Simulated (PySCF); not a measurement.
# BF₄−: electronic structure in real space, part 4 of 4

For BF₄−, the scripts below see where an electron leaves and enters, analyse its density (charges, bond critical points, surface potential), localise its valence orbitals, compute its lowest excited states and measure its response to a uniform field.

PySCF 2.14.0; Gaussian basis, gas phase. Earlier steps stand in the parts before.

### Step 9. Response to an electric field (PBE0/6-31+g*)

File input.py:

```python
import numpy as np
from pyscf import gto, scf, dft
from pyscf.scf import atom_ks, atom_hf
from scipy.linalg import block_diag

def solve(mol, dm0=None, hcore=None):
    mf = (dft.UKS if mol.spin else dft.RKS)(mol, xc='pbe0')
    mf.grids.level = 3
    mf = mf.density_fit(auxbasis='def2-universal-jkfit')
    mf.conv_tol, mf.max_cycle = 1e-8, 80
    if hcore is not None:
        mf.get_hcore = lambda *args: hcore
    mf.kernel(dm0)
    if not mf.converged:
        mf = mf.newton().run(mf.mo_coeff, mf.mo_occ, max_cycle=30)
    assert mf.converged, 'SCF not converged'
    return mf

mol = gto.M(atom='''
F     -0.80252     0.80896     0.79593
B      0.00002     0.00002    -0.00004
F     -0.80252    -0.80896    -0.79592
F      0.80252     0.79595    -0.80892
F      0.80252    -0.79596     0.80893
''', basis='6-31+g*', charge=-1, spin=0, verbose=4)
field = np.array([0.0, 0.0, 0.003])  # atomic units
mol.set_common_orig(mol.atom_charges() @ mol.atom_coords() / mol.atom_charges().sum())
mf = solve(mol)
out = dict(dm0=mf.make_rdm1(), d0=mf.dip_moment(unit='AU'), e0=mf.e_tot)
for name, sign in (('p', 1), ('m', -1)):
    h = mf.get_hcore() + sign * np.einsum('x,xij->ij', field, mol.intor('int1e_r'))
    mi = solve(mol, mf.make_rdm1(), h)
    out.update({'dm' + name: mi.make_rdm1(), 'd' + name: mi.dip_moment(unit='AU'), 'e' + name: mi.e_tot})
# spherically averaged free atoms, for the promolecule
atm = atom_ks.get_atm_nrks(mol, xc='pbe0')
pro = block_diag(*[(atm[a[0]][2] * atm[a[0]][3]) @ atm[a[0]][2].T for a in mol._atom])
np.savez('result.npz', pro=pro, **out)
```

The run is started by

```console
OMP_NUM_THREADS=1 python input.py
```

Log:

```text
[ENV] PYSCF_TMPDIR <dir>
[ENV] PYSCF_MAX_MEMORY 1650
[INPUT] verbose = 4
[INPUT] num. atoms = 5
[INPUT] num. electrons = 42
[INPUT] charge = -1
[INPUT] spin (= nelec alpha-beta = 2S) = 0
[INPUT] symmetry False subgroup None
[INPUT] Mole.unit = angstrom
[INPUT] Symbol           X                Y                Z      unit          X                Y                Z       unit  Magmom
[INPUT]  1 F     -0.802520000000   0.808960000000   0.795930000000 AA   -1.516543009486   1.528712845728   1.504089714325 Bohr   0.0
[INPUT]  2 B      0.000020000000   0.000020000000  -0.000040000000 AA    0.000037794522   0.000037794522  -0.000075589045 Bohr   0.0
[INPUT]  3 F     -0.802520000000  -0.808960000000  -0.795920000000 AA   -1.516543009486  -1.528712845728  -1.504070817064 Bohr   0.0
[INPUT]  4 F      0.802520000000   0.795950000000  -0.808920000000 AA    1.516543009486   1.504127508848  -1.528637256683 Bohr   0.0
[INPUT]  5 F      0.802520000000  -0.795960000000   0.808930000000 AA    1.516543009486  -1.504146406109   1.528656153944 Bohr   0.0

nuclear repulsion = 181.835926557447
number of shells = 40
number of NR pGTOs = 155
number of NR cGTOs = 90
basis = 6-31+g*
ecp = {}

******** <class 'pyscf.df.df_jk.DFRKS'> ********
method = DFRKS
initial guess = minao
damping factor = 0
level_shift factor = 0
DIIS = <class 'pyscf.scf.diis.CDIIS'>
diis_start_cycle = 1
diis_space = 8
diis_damp = 0
SCF conv_tol = 1e-08
SCF conv_tol_grad = None
SCF max_cycles = 80
direct_scf = False
XC library pyscf.dft.libxc version 7.0.0
    S. Lehtola, C. Steigemann, M. J.T. Oliveira, and M. A.L. Marques.,  SoftwareX 7, 1–5 (2018)
XC functionals = pbe0
    C. Adamo and V. Barone.,  J. Chem. Phys. 110, 6158 (1999)
    M. Ernzerhof and G. E. Scuseria.,  J. Chem. Phys. 110, 5029 (1999)
radial grids:
    Treutler-Ahlrichs [JCP 102, 346 (1995); DOI:10.1063/1.469408] (M4) radial grids

becke partition: Becke, JCP 88, 2547 (1988); DOI:10.1063/1.454033
pruning grids: <function nwchem_prune at 0x756a2d663600>
grids dens level: 3
symmetrized grids: False
atomic radii adjust function: <function treutler_atomic_radii_adjust at 0x756a2d663ba0>
small_rho_cutoff = 0
Set gradient conv threshold to 0.0001
Initial guess from minao.
tot grids = 71096
******** <class 'pyscf.df.df.DF'> ********
auxbasis = def2-universal-jkfit
init E= -424.386163259769
  HOMO = -0.489743742620307  LUMO = -0.00244287191998804  gap/eV = 13.26013
cycle= 1 E= -424.028028514643  delta_E= 0.358  |g|= 0.836  |ddm|= 1.97
  HOMO = -0.0600131443035047  LUMO = 0.18330705478003  gap/eV = 6.62108
cycle= 2 E= -423.952593471576  delta_E= 0.0754  |g|= 1.12  |ddm|= 1.06
  HOMO = -0.170264933968879  LUMO = 0.174191908651677  gap/eV = 9.37315
cycle= 3 E= -424.144029212  delta_E= -0.191  |g|= 0.00828  |ddm|= 0.576
  HOMO = -0.172942501366733  LUMO = 0.17237123840179  gap/eV = 9.39647
cycle= 4 E= -424.144043251819  delta_E= -1.4e-05  |g|= 0.0016  |ddm|= 0.0125
  HOMO = -0.173107237072807  LUMO = 0.172286568919858  gap/eV = 9.39864
cycle= 5 E= -424.144043725472  delta_E= -4.74e-07  |g|= 0.000373  |ddm|= 0.00195
  HOMO = -0.173191316693137  LUMO = 0.172268350261476  gap/eV = 9.40044
cycle= 6 E= -424.14404375537  delta_E= -2.99e-08  |g|= 7.78e-05  |ddm|= 0.000396
  HOMO = -0.173188069537282  LUMO = 0.172269325467322  gap/eV = 9.40037
cycle= 7 E= -424.144043756361  delta_E= -9.91e-10  |g|= 3.15e-05  |ddm|= 6.94e-05
  HOMO = -0.173180616541756  LUMO = 0.172269774624535  gap/eV = 9.40018
Extra cycle  E= -424.144043756197  delta_E= 1.64e-10  |g|= 4.53e-05  |ddm|= 3.89e-05
converged SCF energy = -424.144043756197

WARN: System has nonzero charge -1; the dipole moment is origin-dependent.
Location of origin: [0. 0. 0.]

Dipole moment(X, Y, Z, A.U.):  0.00007,  0.00008, -0.00016

******** <class 'pyscf.df.df_jk.DFRKS'> ********
method = DFRKS
initial guess = minao
damping factor = 0
level_shift factor = 0
DIIS = <class 'pyscf.scf.diis.CDIIS'>
diis_start_cycle = 1
diis_space = 8
diis_damp = 0
SCF conv_tol = 1e-08
SCF conv_tol_grad = None
SCF max_cycles = 80
direct_scf = False
XC library pyscf.dft.libxc version 7.0.0
    S. Lehtola, C. Steigemann, M. J.T. Oliveira, and M. A.L. Marques.,  SoftwareX 7, 1–5 (2018)
XC functionals = pbe0
    C. Adamo and V. Barone.,  J. Chem. Phys. 110, 6158 (1999)
    M. Ernzerhof and G. E. Scuseria.,  J. Chem. Phys. 110, 5029 (1999)
radial grids:
    Treutler-Ahlrichs [JCP 102, 346 (1995); DOI:10.1063/1.469408] (M4) radial grids

becke partition: Becke, JCP 88, 2547 (1988); DOI:10.1063/1.454033
pruning grids: <function nwchem_prune at 0x756a2d663600>
grids dens level: 3
symmetrized grids: False
atomic radii adjust function: <function treutler_atomic_radii_adjust at 0x756a2d663ba0>
small_rho_cutoff = 0
Overwritten attributes  get_hcore  of <class 'pyscf.df.df_jk.DFRKS'>
Set gradient conv threshold to 0.0001
tot grids = 71096
******** <class 'pyscf.df.df.DF'> ********
auxbasis = def2-universal-jkfit
init E= -424.144043259275
  HOMO = -0.170672289703969  LUMO = 0.165961583382233  gap/eV = 9.16027
cycle= 1 E= -424.144126856976  delta_E= -8.36e-05  |g|= 0.00631  |ddm|= 0.0636
  HOMO = -0.171972666890789  LUMO = 0.16647059636364  gap/eV = 9.20951
cycle= 2 E= -424.144124870745  delta_E= 1.99e-06  |g|= 0.0079  |ddm|= 0.0111
  HOMO = -0.171420288221149  LUMO = 0.166379486765014  gap/eV = 9.19200
cycle= 3 E= -424.14413456016  delta_E= -9.69e-06  |g|= 0.000879  |ddm|= 0.00456
  HOMO = -0.171437177144194  LUMO = 0.166349451909319  gap/eV = 9.19164
cycle= 4 E= -424.144134682537  delta_E= -1.22e-07  |g|= 8.49e-05  |ddm|= 0.000721
  HOMO = -0.171434207386532  LUMO = 0.166346788953244  gap/eV = 9.19149
cycle= 5 E= -424.144134683765  delta_E= -1.23e-09  |g|= 1.2e-05  |ddm|= 0.000101
  HOMO = -0.171431813118903  LUMO = 0.166346862802251  gap/eV = 9.19143
Extra cycle  E= -424.14413468377  delta_E= -4.77e-12  |g|= 1.23e-05  |ddm|= 1.42e-05
converged SCF energy = -424.14413468377

WARN: System has nonzero charge -1; the dipole moment is origin-dependent.
Location of origin: [0. 0. 0.]

Dipole moment(X, Y, Z, A.U.):  0.00008,  0.00009,  0.06080

******** <class 'pyscf.df.df_jk.DFRKS'> ********
method = DFRKS
initial guess = minao
damping factor = 0
level_shift factor = 0
DIIS = <class 'pyscf.scf.diis.CDIIS'>
diis_start_cycle = 1
diis_space = 8
diis_damp = 0
SCF conv_tol = 1e-08
SCF conv_tol_grad = None
SCF max_cycles = 80
direct_scf = False
XC library pyscf.dft.libxc version 7.0.0
    S. Lehtola, C. Steigemann, M. J.T. Oliveira, and M. A.L. Marques.,  SoftwareX 7, 1–5 (2018)
XC functionals = pbe0
    C. Adamo and V. Barone.,  J. Chem. Phys. 110, 6158 (1999)
    M. Ernzerhof and G. E. Scuseria.,  J. Chem. Phys. 110, 5029 (1999)
radial grids:
    Treutler-Ahlrichs [JCP 102, 346 (1995); DOI:10.1063/1.469408] (M4) radial grids

becke partition: Becke, JCP 88, 2547 (1988); DOI:10.1063/1.454033
pruning grids: <function nwchem_prune at 0x756a2d663600>
grids dens level: 3
symmetrized grids: False
atomic radii adjust function: <function treutler_atomic_radii_adjust at 0x756a2d663ba0>
small_rho_cutoff = 0
Set gradient conv threshold to 0.0001
tot grids = 71096
******** <class 'pyscf.df.df.DF'> ********
auxbasis = def2-universal-jkfit
init E= -424.144044253122
  HOMO = -0.170677519518902  LUMO = 0.165965392496334  gap/eV = 9.16052
cycle= 1 E= -424.144127755878  delta_E= -8.35e-05  |g|= 0.0064  |ddm|= 0.0636
  HOMO = -0.171992582989933  LUMO = 0.166475771424666  gap/eV = 9.21019
cycle= 2 E= -424.144125567335  delta_E= 2.19e-06  |g|= 0.00805  |ddm|= 0.0112
  HOMO = -0.171432944650701  LUMO = 0.166384072133456  gap/eV = 9.19247
cycle= 3 E= -424.144135640762  delta_E= -1.01e-05  |g|= 0.000868  |ddm|= 0.00463
  HOMO = -0.171448536267468  LUMO = 0.166353798264526  gap/eV = 9.19207
cycle= 4 E= -424.144135760325  delta_E= -1.2e-07  |g|= 8.47e-05  |ddm|= 0.000721
  HOMO = -0.17144560701291  LUMO = 0.16635113491963  gap/eV = 9.19192
cycle= 5 E= -424.14413576155  delta_E= -1.23e-09  |g|= 1.21e-05  |ddm|= 0.000101
  HOMO = -0.171443191198817  LUMO = 0.166351210381517  gap/eV = 9.19185
Extra cycle  E= -424.144135761551  delta_E= -1.25e-12  |g|= 1.23e-05  |ddm|= 1.42e-05
converged SCF energy = -424.144135761551

WARN: System has nonzero charge -1; the dipole moment is origin-dependent.
Location of origin: [0. 0. 0.]

Dipole moment(X, Y, Z, A.U.):  0.00008,  0.00009, -0.06116
Spherically averaged atomic KS for {'B', 'F'}

******** <class 'pyscf.scf.atom_ks.AtomSphAverageRKS'> ********
method = AtomSphAverageRKS
initial guess = vsap
damping factor = 0
level_shift factor = 0
diis_start_cycle = 1
diis_space = 12
SCF conv_tol = 1e-09
SCF conv_tol_grad = None
SCF max_cycles = 50
direct_scf = True
direct_scf_tol = 1e-13
XC library pyscf.dft.libxc version 7.0.0
    S. Lehtola, C. Steigemann, M. J.T. Oliveira, and M. A.L. Marques.,  SoftwareX 7, 1–5 (2018)
XC functionals = pbe0
    C. Adamo and V. Barone.,  J. Chem. Phys. 110, 6158 (1999)
    M. Ernzerhof and G. E. Scuseria.,  J. Chem. Phys. 110, 5029 (1999)
radial grids:
    Treutler-Ahlrichs [JCP 102, 346 (1995); DOI:10.1063/1.469408] (M4) radial grids

becke partition: Becke, JCP 88, 2547 (1988); DOI:10.1063/1.454033
pruning grids: <function nwchem_prune at 0x756a2d663600>
grids dens level: 3
symmetrized grids: False
atomic radii adjust function: <function treutler_atomic_radii_adjust at 0x756a2d663ba0>
User specified grid scheme (100, 434)
small_rho_cutoff = 0
Set gradient conv threshold to 3.16228e-05
tot grids = 25232
init E= 82.3076018480958
cycle= 1 E= 82.305989765527  delta_E= -0.00161  |g|=    0  |ddm|= 0.161
cycle= 2 E= 82.3060922137245  delta_E= 0.000102  |g|=    0  |ddm|= 0.132
cycle= 3 E= 82.3026781539514  delta_E= -0.00341  |g|=    0  |ddm|= 0.0662
cycle= 4 E= 82.3026781524537  delta_E= -1.5e-09  |g|=    0  |ddm|= 0.000475
cycle= 5 E= 82.3026781104102  delta_E= -4.2e-08  |g|=    0  |ddm|= 0.000234
cycle= 6 E= 82.302678110408  delta_E= -2.17e-12  |g|=    0  |ddm|= 2.46e-06
Extra cycle  E= 82.302678110408  delta_E= -5.68e-14  |g|=    0  |ddm|= 2.86e-07
Atomic HF for atom  F  converged. SCF energy = 82.302678110408

******** <class 'pyscf.scf.atom_ks.AtomSphAverageRKS'> ********
method = AtomSphAverageRKS
initial guess = vsap
damping factor = 0
level_shift factor = 0
diis_start_cycle = 1
diis_space = 12
SCF conv_tol = 1e-09
SCF conv_tol_grad = None
SCF max_cycles = 50
direct_scf = True
direct_scf_tol = 1e-13
XC library pyscf.dft.libxc version 7.0.0
    S. Lehtola, C. Steigemann, M. J.T. Oliveira, and M. A.L. Marques.,  SoftwareX 7, 1–5 (2018)
XC functionals = pbe0
    C. Adamo and V. Barone.,  J. Chem. Phys. 110, 6158 (1999)
    M. Ernzerhof and G. E. Scuseria.,  J. Chem. Phys. 110, 5029 (1999)
radial grids:
    Treutler-Ahlrichs [JCP 102, 346 (1995); DOI:10.1063/1.469408] (M4) radial grids

becke partition: Becke, JCP 88, 2547 (1988); DOI:10.1063/1.454033
pruning grids: <function nwchem_prune at 0x756a2d663600>
grids dens level: 3
symmetrized grids: False
atomic radii adjust function: <function treutler_atomic_radii_adjust at 0x756a2d663ba0>
User specified grid scheme (100, 434)
small_rho_cutoff = 0
Set gradient conv threshold to 3.16228e-05
tot grids = 24752
init E= 157.27517178757
cycle= 1 E= 157.273492535442  delta_E= -0.00168  |g|=    0  |ddm|= 0.0746
cycle= 2 E= 157.27334478013  delta_E= -0.000148  |g|=    0  |ddm|= 0.039
cycle= 3 E= 157.273310266565  delta_E= -3.45e-05  |g|=    0  |ddm|= 0.0178
cycle= 4 E= 157.273301827435  delta_E= -8.44e-06  |g|=    0  |ddm|= 0.00889
cycle= 5 E= 157.273299771655  delta_E= -2.06e-06  |g|=    0  |ddm|= 0.00438
cycle= 6 E= 157.273299269436  delta_E= -5.02e-07  |g|=    0  |ddm|= 0.00216
cycle= 7 E= 157.273299146911  delta_E= -1.23e-07  |g|=    0  |ddm|= 0.00107
cycle= 8 E= 157.273299116999  delta_E= -2.99e-08  |g|=    0  |ddm|= 0.000528
cycle= 9 E= 157.273299109699  delta_E= -7.3e-09  |g|=    0  |ddm|= 0.000261
cycle= 10 E= 157.273299107918  delta_E= -1.78e-09  |g|=    0  |ddm|= 0.000129
cycle= 11 E= 157.273299107352  delta_E= -5.65e-10  |g|=    0  |ddm|= 3.7e-05
Extra cycle  E= 157.273299107345  delta_E= -7.7e-12  |g|=    0  |ddm|= 8.49e-06
Atomic HF for atom  B  converged. SCF energy = 157.273299107345
```

It took 5.7 s on 1 thread of AMD EPYC 9R45 (Zen 5), shared host; peak memory 0.42 GiB.

### Step 10. Post-processing

Change of the density in a field of 0.15 V/Å.

The induced dipole is 0.15 D (along the field); α along this axis, from the fields in both directions, is 20 bohr³ (3.0 Å³).

Electrons gather most on F3 and F4 alike (Hirshfeld charge changes by −0.003 e) and leave F1 and F5 alike most (+0.003 e); 0.019 electrons are displaced in all.

### Step 11. Results

This closing draws on all 4 parts.

| quantity | value |
| --- | --- |
| dipole moment (PBE/def2-svpd) | 0.00 D |
| HOMO, LUMO (PBE/def2-svpd) | -2.71, 4.51 eV |
| localised occupied orbitals above −45 eV (BP86/def2-svp) | 16 |
| lowest singlet excitation (LC-wPBE/6-311+g**) | 8.79 eV |
| polarisability along the field (PBE0/6-31+g*) | 20.3 bohr³ |

In words: At PBE/def2-svpd: The highest Hirshfeld charge is on B2 (+0.12 e), the lowest on F1, F3, F4 and F5 (−0.28 e). The geometry was not optimised at these levels.
